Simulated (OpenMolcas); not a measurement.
# Re⁴⁺ among point charges: CASSCF and CASPT2 levels and susceptibility

How does a field of 6 point charges split the states of Re⁴⁺, and what χT follows?

Program: OpenMolcas 26.06. Level of theory: state-averaged CASSCF and CASPT2, spin-orbit coupling by RASSI with atomic mean-field integrals. These are calculated values, not measurements, unless marked.

## 1. The atom as given

| Property | Result |
| --- | --- |
| Species | Re⁴⁺ (rhenium, Z = 75, 71 electrons) |
| Basis | ANO-RCC-VDZP [7s6p4d2f1g], 68 functions |
| Scalar Hamiltonian | DKH2, point nucleus |
| Inactive shells | 1s 2s 2p 3s 3p 3d 4s 4p 4d 4f 5s 5p |
| Active space | 3 electrons in 5 orbitals (5d) |
| Some configurations of this space | 5d³ |
| Orbitals | optimised for each spin and parity, averaged over all roots |

The outer shells:

5d3
```
5d [↑ ][↑ ][↑ ][  ][  ]
```

The ion sits among 6 point charges of -1.7 e arranged as an octahedron (Oh), 2.38 Å from the ion.

The work runs as a chain of OpenMolcas steps in one folder; each step below is one input file. Labels, J, g values, rates, χT and fits are worked out afterwards by a script from the matrices that RASSI stores. The input lists half of the charges; inversion (Group=XYZ) makes the rest.

## 2. Basis and integrals

a.inp reads:

```
&GATEWAY
Coord
1

Re 0.0 0.0 0.0
Basis=ANO-RCC-VDZP
Group=XYZ
NoMove
AngMom=0.0 0.0 0.0
AMFI
XField
3 Angstrom 0
2.380000 0.000000 0.000000 -1.700000
0.000000 2.380000 0.000000 -1.700000
0.000000 0.000000 2.380000 -1.700000
&SEWARD
```

Standard output:

```text
Basis set label: RE.ANO-RCC...7S6P4D2F1G.

      Electronic valence basis set:
      ------------------
      Associated Effective Charge  75.000000 au
      Associated Actual Charge     75.000000 au
      Nuclear Model: Point charge

      Shell  nPrim  nBasis  Cartesian Spherical Contaminant
         s      24       7        X
         p      21       6        X
         d      15       4                 X
         f      11       2                 X
         g       4       1                 X
                  Relativistic Douglas-Kroll-Hess integrals:
                    - DKH order of Hamiltonian: 2
                    - DKH order of Properties : 0
                  Atomic mean-field integrals
```

## 3. CASSCF: quartets of even parity, 10 roots

a.inp reads:

```
&RASSCF
FileOrb=start.orb
Symmetry=1
Spin=4
nActEl=3 0 0
Inactive=15 19
Ras2=5 0
CIRoot=10 10 1
SDav=10
CIMx=300
Iter=120 100
PrWF=0.3
OrbListing=Nothing
MaxOrb=0
>>> COPY $Project.JobIph JOB001
```

start.orb holds the contracted functions of the basis, ordered by shell, or the orbitals of the step before.

Standard output:

```text
Wave function specifications:
      -----------------------------

      Number of closed shell electrons          68
      Number of electrons in active shells       3
      Max number of holes in RAS1 space          0
      Max nr of electrons in RAS3 space          0
      Number of inactive orbitals               34
      Number of active orbitals                  5
      Number of secondary orbitals              29
      Spin quantum number                      1.5
      State symmetry                             1
Orbital specifications:
      -----------------------

      Symmetry species                           1   2
                                                ag  au
      Frozen orbitals                            0   0
      Inactive orbitals                         15  19
      Active orbitals                            5   0
      RAS1 orbitals                              0   0
      RAS2 orbitals                              5   0
      RAS3 orbitals                              0   0
      Secondary orbitals                        16  13
      Deleted orbitals                           0   0
      Number of basis functions                 36  32
      Number of CSFs                            10
      Number of root(s) required                10
      Iter CI   SX   CI       RASSCF       Energy    max ROT     max BLB   max BLB  Level Ln srch  Step   QN
          iter iter root      energy       change     param      element    value   shift minimum  type update
 Nr of preliminary CI iterations:   1
      Total energies have been shifted. Add               -16000.00 au
        1   1    5    0  -682.20210164    0.00E+00   2.02E-01*  18  21 2  2.45E-01*  0.13   0.00    SX    NO
        2   1    5    0  -682.37325249   -1.71E-01* -1.91E-02   11  27 2 -1.99E-01*  0.21   0.00    SX    NO
        3   1    5    0  -682.38472480   -1.15E-02*  2.20E-02   13  29 2  1.43E-01*  0.17   0.00    SX    NO
        4   1    5    0  -682.38991022   -5.19E-03*  1.54E-02   11  27 2 -1.05E-01*  0.21   0.00    SX    NO
        5   1    5    0  -682.39278297   -2.87E-03*  6.33E-03   11  27 2  8.03E-02*  0.18   0.57    LS   YES
        6   1    4    0  -682.39650838   -3.73E-03*  3.20E-04   13  29 2  3.22E-03*  0.19   1.04    QN   YES
        7   1    4    0  -682.39651417   -5.79E-06* -3.75E-05   17  23 2  1.36E-04*  0.19   1.01    QN   YES
        8   1    3    0  -682.39651419   -1.87E-08*  6.43E-06   17  23 2  2.55E-05   0.19   1.21    QN   YES
        9   1    2    0  -682.39651419   -6.48E-10   1.29E-07   17  20 2 -5.02E-07   0.19   1.00    QN   YES
      Convergence after  9 iterations
       10   1    2    0  -682.39651419    1.09E-11   1.29E-07   19  25 2 -9.99E-08   0.19   1.00    QN   YES
      Natural orbitals and occupation numbers for root  1
      sym 1:   1.000000   1.000000  -0.000000   1.000000   0.000000
      Natural orbitals and occupation numbers for root  2
      sym 1:   0.063424   1.000000   0.063424   0.936576   0.936576
      Natural orbitals and occupation numbers for root  3
      sym 1:   1.000000   0.040824   0.959176   0.959176   0.040824
::    RASSCF root number  1 Total energy: -16682.44158466
::    RASSCF root number  2 Total energy: -16682.41821659
::    RASSCF root number  3 Total energy: -16682.41821659
::    RASSCF root number  4 Total energy: -16682.41821659
::    RASSCF root number  5 Total energy: -16682.40128304
::    RASSCF root number  6 Total energy: -16682.40128304
::    RASSCF root number  7 Total energy: -16682.40128304
::    RASSCF root number  8 Total energy: -16682.35501946
::    RASSCF root number  9 Total energy: -16682.35501946
::    RASSCF root number 10 Total energy: -16682.35501946
```

## 4. CASSCF: doublets of even parity, 40 roots

a.inp reads:

```
&RASSCF
FileOrb=start.orb
Symmetry=1
Spin=2
nActEl=3 0 0
Inactive=15 19
Ras2=5 0
CIRoot=40 40 1
SDav=40
CIMx=300
Iter=120 100
PrWF=0.3
OrbListing=Nothing
MaxOrb=0
>>> COPY $Project.JobIph JOB002
```

Standard output:

```text
Wave function specifications:
      -----------------------------

      Number of closed shell electrons          68
      Number of electrons in active shells       3
      Max number of holes in RAS1 space          0
      Max nr of electrons in RAS3 space          0
      Number of inactive orbitals               34
      Number of active orbitals                  5
      Number of secondary orbitals              29
      Spin quantum number                      0.5
      State symmetry                             1
Orbital specifications:
      -----------------------

      Symmetry species                           1   2
                                                ag  au
      Frozen orbitals                            0   0
      Inactive orbitals                         15  19
      Active orbitals                            5   0
      RAS1 orbitals                              0   0
      RAS2 orbitals                              5   0
      RAS3 orbitals                              0   0
      Secondary orbitals                        16  13
      Deleted orbitals                           0   0
      Number of basis functions                 36  32
      Number of CSFs                            40
      Number of root(s) required                40
      Iter CI   SX   CI       RASSCF       Energy    max ROT     max BLB   max BLB  Level Ln srch  Step   QN
          iter iter root      energy       change     param      element    value   shift minimum  type update
 Nr of preliminary CI iterations:   1
      Total energies have been shifted. Add               -16000.00 au
        1   1    4    0  -682.30967148    0.00E+00  -9.31E-03   17  24 1 -7.07E-03*  0.18   0.00    SX    NO
        2   1    4    0  -682.31004705   -3.76E-04* -4.48E-04   19  23 2 -4.84E-03*  0.18   0.00    SX    NO
        3   1    4    0  -682.31005704   -9.98E-06*  5.86E-04   15  29 2 -3.47E-03*  0.18   0.00    SX    NO
        4   1    4    0  -682.31006009   -3.06E-06*  3.48E-04   10  27 2  2.59E-03*  0.18   0.00    SX    NO
        5   1    4    0  -682.31006177   -1.68E-06*  1.50E-04   10  27 2 -1.99E-03*  0.18   0.57    LS   YES
        6   1    3    0  -682.31006408   -2.31E-06*  1.06E-05   19  20 2  3.47E-05   0.18   1.00    QN   YES
        7   1    3    0  -682.31006408   -1.94E-09   2.50E-06   19  20 2  7.20E-06   0.18   1.24    QN   YES
      Convergence after  7 iterations
        8   1    3    0  -682.31006408   -8.37E-11   2.50E-06    7  25 2  6.07E-08   0.18   1.24    QN   YES
      Natural orbitals and occupation numbers for root  1
      sym 1:   0.040736   0.961683   1.001655   0.920375   0.075552
      Natural orbitals and occupation numbers for root  2
      sym 1:   0.075552   1.002100   0.920820   0.960792   0.040736
      Natural orbitals and occupation numbers for root  3
      sym 1:   0.053995   0.978344   0.958683   0.902690   0.106288
::    RASSCF root number  1 Total energy: -16682.37255726
::    RASSCF root number  2 Total energy: -16682.37255726
::    RASSCF root number  3 Total energy: -16682.36956244
::    RASSCF root number  4 Total energy: -16682.36956244
::    RASSCF root number  5 Total energy: -16682.36956244
::    RASSCF root number  6 Total energy: -16682.35773863
::    RASSCF root number  7 Total energy: -16682.35388008
::    RASSCF root number  8 Total energy: -16682.35388008
::    RASSCF root number  9 Total energy: -16682.35388008
::    RASSCF root number 10 Total energy: -16682.34500517
::    RASSCF root number 11 Total energy: -16682.34500517
::    RASSCF root number 12 Total energy: -16682.34500517
::    RASSCF root number 13 Total energy: -16682.34299613
::    RASSCF root number 14 Total energy: -16682.34299613
::    RASSCF root number 15 Total energy: -16682.34299613
::    RASSCF root number 16 Total energy: -16682.33540803
::    RASSCF root number 17 Total energy: -16682.33540803
::    RASSCF root number 18 Total energy: -16682.32738554
::    RASSCF root number 19 Total energy: -16682.32738554
::    RASSCF root number 20 Total energy: -16682.32738554
::    RASSCF root number 21 Total energy: -16682.31970397
::    RASSCF root number 22 Total energy: -16682.31970397
::    RASSCF root number 23 Total energy: -16682.31970397
::    RASSCF root number 24 Total energy: -16682.31520458
::    RASSCF root number 25 Total energy: -16682.31520458
::    RASSCF root number 26 Total energy: -16682.31520458
::    RASSCF root number 27 Total energy: -16682.29972413
::    RASSCF root number 28 Total energy: -16682.29972413
::    RASSCF root number 29 Total energy: -16682.28276269
::    RASSCF root number 30 Total energy: -16682.28026742
```

## 5. State interaction with spin-orbit coupling

a.inp reads:

```
&RASSI
NrOfJobIphs=2 10 40
1 2 3 4 5 6 7 8 9 10
1 2 3 4 5 6 7 8 9 10 11 12 13 14 15 16 17 18 19 20 21 22 23 24 25 26 27
28 29 30 31 32 33 34 35 36 37 38 39 40
IphNames
JOB001
JOB002
EJob
SpinOrbit
DIPRint=1.0
SOCoupling=1000.0
Subsets=2
Property=9
'ANGMOM' 1 'ANGMOM' 2 'ANGMOM' 3 'MLTPL  1' 1 'MLTPL  1' 2 'MLTPL  1' 3
'AMFI' 1 'AMFI' 2 'AMFI' 3
SOProperty=3
'ANGMOM' 1 'ANGMOM' 2 'ANGMOM' 3
```

Standard output:

```text
SPIN-FREE ENERGIES:
  (Shifted by EMIN (a.u.) =     -16682.4415846571)

 SF State       Relative EMIN(au)   Rel lowest level(eV)    D:o, cm**(-1)      L_eff

     1             0.0000000000        0.0000000000              0.0000         3.0
     2             0.0233680692        0.6358775574           5128.6984         3.0
     3             0.0233680692        0.6358775574           5128.6984         3.0
     4             0.0233680692        0.6358775574           5128.6984         3.0
     5             0.0403016207        1.0966629680           8845.1834         2.9
     6             0.0403016207        1.0966629680           8845.1834         2.9
     7             0.0403016207        1.0966629680           8845.1834         2.9
    11             0.0690273929        1.8783310487          15149.7616         4.0
    12             0.0690273929        1.8783310487          15149.7616         4.0
    13             0.0720222218        1.9598244961          15807.0506         4.1
    14             0.0720222218        1.9598244961          15807.0506         4.1
    15             0.0720222218        1.9598244961          15807.0506         4.1
    16             0.0838460253        2.2815665804          18402.0755         4.0
     8             0.0865651924        2.3555588870          18998.8637         1.1
     9             0.0865651924        2.3555588870          18998.8637         1.1
    10             0.0865651924        2.3555588870          18998.8637         1.1
    17             0.0877045769        2.3865631182          19248.9297         3.7
    18             0.0877045769        2.3865631182          19248.9297         3.7
    19             0.0877045769        2.3865631182          19248.9297         3.7
    20             0.0965794899        2.6280618031          21196.7479         4.6
    21             0.0965794899        2.6280618031          21196.7479         4.6
    22             0.0965794899        2.6280618031          21196.7479         4.6
    23             0.0985885245        2.6827304184          21637.6801         4.0
    24             0.0985885245        2.6827304184          21637.6801         4.0
    25             0.0985885245        2.6827304184          21637.6801         4.0
    26             0.1061766320        2.8892133427          23303.0772         3.9
    27             0.1061766320        2.8892133427          23303.0772         3.9
    28             0.1141991156        3.1075162444          25063.8088         3.4
    29             0.1141991156        3.1075162444          25063.8088         3.4
    30             0.1141991156        3.1075162444          25063.8088         3.4
    31             0.1218806867        3.3165424413          26749.7188         4.8
    32             0.1218806867        3.3165424413          26749.7188         4.8
    33             0.1218806867        3.3165424413          26749.7188         4.8
    34             0.1263800741        3.4389770103          27737.2202         3.2
    35             0.1263800741        3.4389770103          27737.2202         3.2
    36             0.1263800741        3.4389770103          27737.2202         3.2
    37             0.1418605282        3.8602216252          31134.7871         3.6
    38             0.1418605282        3.8602216252          31134.7871         3.6
    39             0.1588219706        4.3217659876          34857.3935         3.0
    40             0.1613172420        4.3896657803          35405.0422         3.0
Eigenvalues of complex Hamiltonian:
   -----------------------------------
  (Shifted by EMIN (a.u.) =     -16682.4415846571)

 SO State       Relative EMIN(au)   Rel lowest level(eV)    D:o, cm**(-1)     J-value

     1            -0.0309858840        0.0000000000              0.0000         1.6
     2            -0.0309858840        0.0000000003              0.0000         1.3
     3            -0.0309858840        0.0000000003              0.0000         1.3
     4            -0.0309858840        0.0000000000              0.0000         1.6
     5            -0.0034931778        0.7481146456           6033.9515         2.2
     6            -0.0034931778        0.7481146460           6033.9515         1.8
     7            -0.0034931778        0.7481146456           6033.9515         2.2
     8            -0.0034931778        0.7481146460           6033.9515         1.8
     9             0.0037243895        0.9445146589           7618.0245         2.1
    10             0.0037243895        0.9445146589           7618.0245         2.1
    11             0.0181288910        1.3364811121          10779.4471         3.0
    12             0.0181288910        1.3364811121          10779.4471         3.0
    13             0.0181288910        1.3364811117          10779.4471         2.7
    14             0.0181288910        1.3364811117          10779.4471         2.7
    15             0.0183733045        1.3431319432          10833.0897         2.8
    16             0.0183733045        1.3431319432          10833.0897         2.8
    17             0.0261662002        1.5551874361          12543.4326         2.7
    18             0.0261662002        1.5551874361          12543.4326         2.7
    19             0.0308521960        1.6826998782          13571.8898         3.3
    20             0.0308521960        1.6826998781          13571.8898         2.9
    21             0.0308521960        1.6826998781          13571.8898         2.9
    22             0.0308521960        1.6826998782          13571.8898         3.3
    23             0.0354573867        1.8080135031          14582.6123         3.0
    24             0.0354573867        1.8080135031          14582.6123         3.0
    25             0.0354573867        1.8080135029          14582.6123         3.2
    26             0.0354573867        1.8080135029          14582.6123         3.2
    27             0.0432733438        2.0206965296          16298.0166         3.2
    28             0.0432733438        2.0206965296          16298.0166         3.2
    29             0.0511884753        2.2360782306          18035.1872         2.4
    30             0.0511884753        2.2360782306          18035.1872         2.4
    31             0.0511884753        2.2360782305          18035.1872         2.5
    32             0.0511884753        2.2360782305          18035.1872         2.5
    33             0.0519746373        2.2574707869          18207.7298         1.8
    34             0.0519746373        2.2574707869          18207.7298         1.8
    35             0.0663886022        2.6496947528          21371.2294         2.9
    36             0.0663886022        2.6496947528          21371.2294         2.9
    37             0.0663886021        2.6496947524          21371.2294         3.3
    38             0.0663886021        2.6496947524          21371.2294         3.3
    39             0.0716443815        2.7927117942          22524.7397         2.6
    40             0.0716443815        2.7927117942          22524.7397         2.6
    41             0.0752116762        2.8897828274          23307.6704         3.5
Weights of the five most important spin-orbit-free states for each spin-orbit state.

 SO State  Total energy (au)           Spin-free states, spin, and weights
 -------------------------------------------------------------------------------------------------------
    1        -0.030986       1 1.5  0.4333    4 1.5  0.1334    2 1.5  0.1316    3 1.5  0.0743    6 1.5  0.0467
    2        -0.030986       1 1.5  0.4333    3 1.5  0.1509    2 1.5  0.0944    4 1.5  0.0940    5 1.5  0.0512
    3        -0.030986       1 1.5  0.4333    3 1.5  0.1517    2 1.5  0.0943    4 1.5  0.0933    5 1.5  0.0512
    4        -0.030986       1 1.5  0.4333    2 1.5  0.1321    4 1.5  0.1317    3 1.5  0.0755    6 1.5  0.0467
    5        -0.003493       3 1.5  0.2278    1 1.5  0.1984    6 1.5  0.1518    7 1.5  0.1229    4 1.5  0.0959
    6        -0.003493       1 1.5  0.1984    2 1.5  0.1878    4 1.5  0.1761    5 1.5  0.1746    7 1.5  0.0772
    7        -0.003493       3 1.5  0.2279    1 1.5  0.1984    6 1.5  0.1517    7 1.5  0.1230    4 1.5  0.0954
    8        -0.003493       1 1.5  0.1984    2 1.5  0.1872    4 1.5  0.1767    5 1.5  0.1746    7 1.5  0.0773
    9         0.003724       3 1.5  0.2184    2 1.5  0.2184    4 1.5  0.2184    7 1.5  0.0999    6 1.5  0.0999
   10         0.003724       3 1.5  0.2184    2 1.5  0.2184    4 1.5  0.2184    6 1.5  0.0999    7 1.5  0.0999
   11         0.018129       1 1.5  0.2431    3 1.5  0.2097    6 1.5  0.1299    7 1.5  0.1047    4 1.5  0.0998
   12         0.018129       1 1.5  0.2431    3 1.5  0.2097    6 1.5  0.1300    7 1.5  0.1047    4 1.5  0.0998
```

Time for these steps: 11 s (1 thread, shared host).

Spin-free states, with their symmetry labels:

| state | degeneracy | E (cm-1) | free-ion L (%) |
| --- | --- | --- | --- |
| 4A2 | 1 | 0 | F (100) |
| 4T2 | 3 | 5129 | F (100) |
| 4T1 | 3 | 8845 | F (96) |
| 2E | 2 | 15150 | G (73) |
| 2T1 | 3 | 15807 | G (62) |
| 2A1 | 1 | 18402 | G (100) |
| 4T1 | 3 | 18999 | P (96) |
| 2T2 | 3 | 19249 | G (71) |
| 2T2 | 3 | 21197 | H (71) |
| 2T1 | 3 | 21638 | H (51) |
| 2E | 2 | 23303 | H (53) |
| 2T1 | 3 | 25064 | P (51) |
| 2T1 | 3 | 26750 | H (80) |
| 2T2 | 3 | 27737 | D (65) |
| 2E | 2 | 31135 | D (44) |
| 2A2 | 1 | 34857 | F (100) |
| 2T2 | 3 | 35405 | F (95) |
| 2T1 | 3 | 37428 | F (94) |
| 2E | 2 | 53320 | D (99) |
| 2T2 | 3 | 54906 | D (96) |

With spin-orbit coupling:

```csv
E (cm-1),Degeneracy,Label,2S+1,g
0.0,4,Γ8,4,
6034,4,Γ8,4,
7618,2,Γ7,4,0.38 0.38 0.38
10779,4,Γ8,4,
10833,2,Γ6,4,2.88 2.88 2.88
12543,2,Γ7,4,2.29 2.29 2.29
13572,4,Γ8,4,
14583,4,Γ8,4,
16298,2,Γ6,4,4.24 4.24 4.24
18035,4,Γ8,4,
18208,2,Γ6,2,1.69 1.69 1.69
21371,4,Γ8,2,
22525,2,Γ6,2,0.97 0.97 0.97
23308,4,Γ8,2,
24538,2,Γ7,2,2.47 2.47 2.47
24951,4,Γ8,2,
25710,2,Γ6,2,3.08 3.08 3.08
25926,2,Γ7,4,2.57 2.57 2.57
26125,4,Γ8,4,
29755,2,Γ6,2,1.59 1.59 1.59
30116,4,Γ8,2,
30640,2,Γ7,2,3.59 3.59 3.59
30854,4,Γ8,2,
32356,4,Γ8,2,
```

Principal g values are given for doublets only; a zero marks a field direction without first-order Zeeman splitting.

Powder χT (cm³ K/mol): 0.11 at 2 K, 0.11 at 5 K, 0.11 at 10 K, 0.11 at 20 K, 0.12 at 50 K, 0.12 at 100 K, 0.13 at 150 K, 0.14 at 200 K, 0.14 at 250 K, 0.15 at 300 K.

A ligand-field fit to the states below 45000 cm-1 gives 10Dq = 5335 cm-1, B = 820 cm-1 and C = 3372 cm-1 (C/B = 4.11), with a deviation of 77 cm-1.

(Part 1 of 2 ends here.)

Run times: of two timed runs behind this, the shorter needed 5 s of wall time and the longer 11 s, on one thread (processor not recorded).
